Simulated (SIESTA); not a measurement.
GaGe3: equation of state with LDA

The system is GaGe3.

```
Ge Ga
1.0
     4.27847    0.00000    0.00000
     0.00000    4.27847    0.00000
     0.00000    0.00000    4.27847
Ge Ga
3 1
Direct
  0.50000 0.50000 0.00000
  0.50000 0.00000 0.50000
  0.00000 0.50000 0.50000
  0.00000 0.00000 0.00000
```

The cell comes from a database or a generator and needn't be the stable form of this composition.

```yaml
Program: SIESTA 5.4.2
Task: equation of state
Functional: LDA
Potentials_or_basis: PseudoDojo 0.4 standard (LDA files)
Basis: DZP (energy shift 0.003 Ry; two zetas on semicore shells)
Grid_cutoff: 800 Ry
Energy_shift: 0.003 Ry
k_mesh: 6 × 6 × 6
Occupations: fermi-dirac, width 0.05 eV
Spin: no spin polarisation
```

```yaml
Equilibrium_volume: "18.25 Å³/atom (rough: see the caveat)"
Bulk_modulus: 74 GPa (rough)
```

Energy against volume, from the lowest point:
```
volume (Å³/atom)  energy (meV/atom)
          18.405               0.00
          18.796               3.26
          19.188               9.60
          19.580              18.64
          19.971              29.96
          20.363              43.20
          20.754              58.02
```

All runs of the series together: 19 min on 1 thread of Arm Neoverse V2, on a shared host.

Caveat: the minimum lies near or beyond the end of the volumes run; the basis of atomic orbitals isn't converged, which shifts pressures, moduli and gaps.
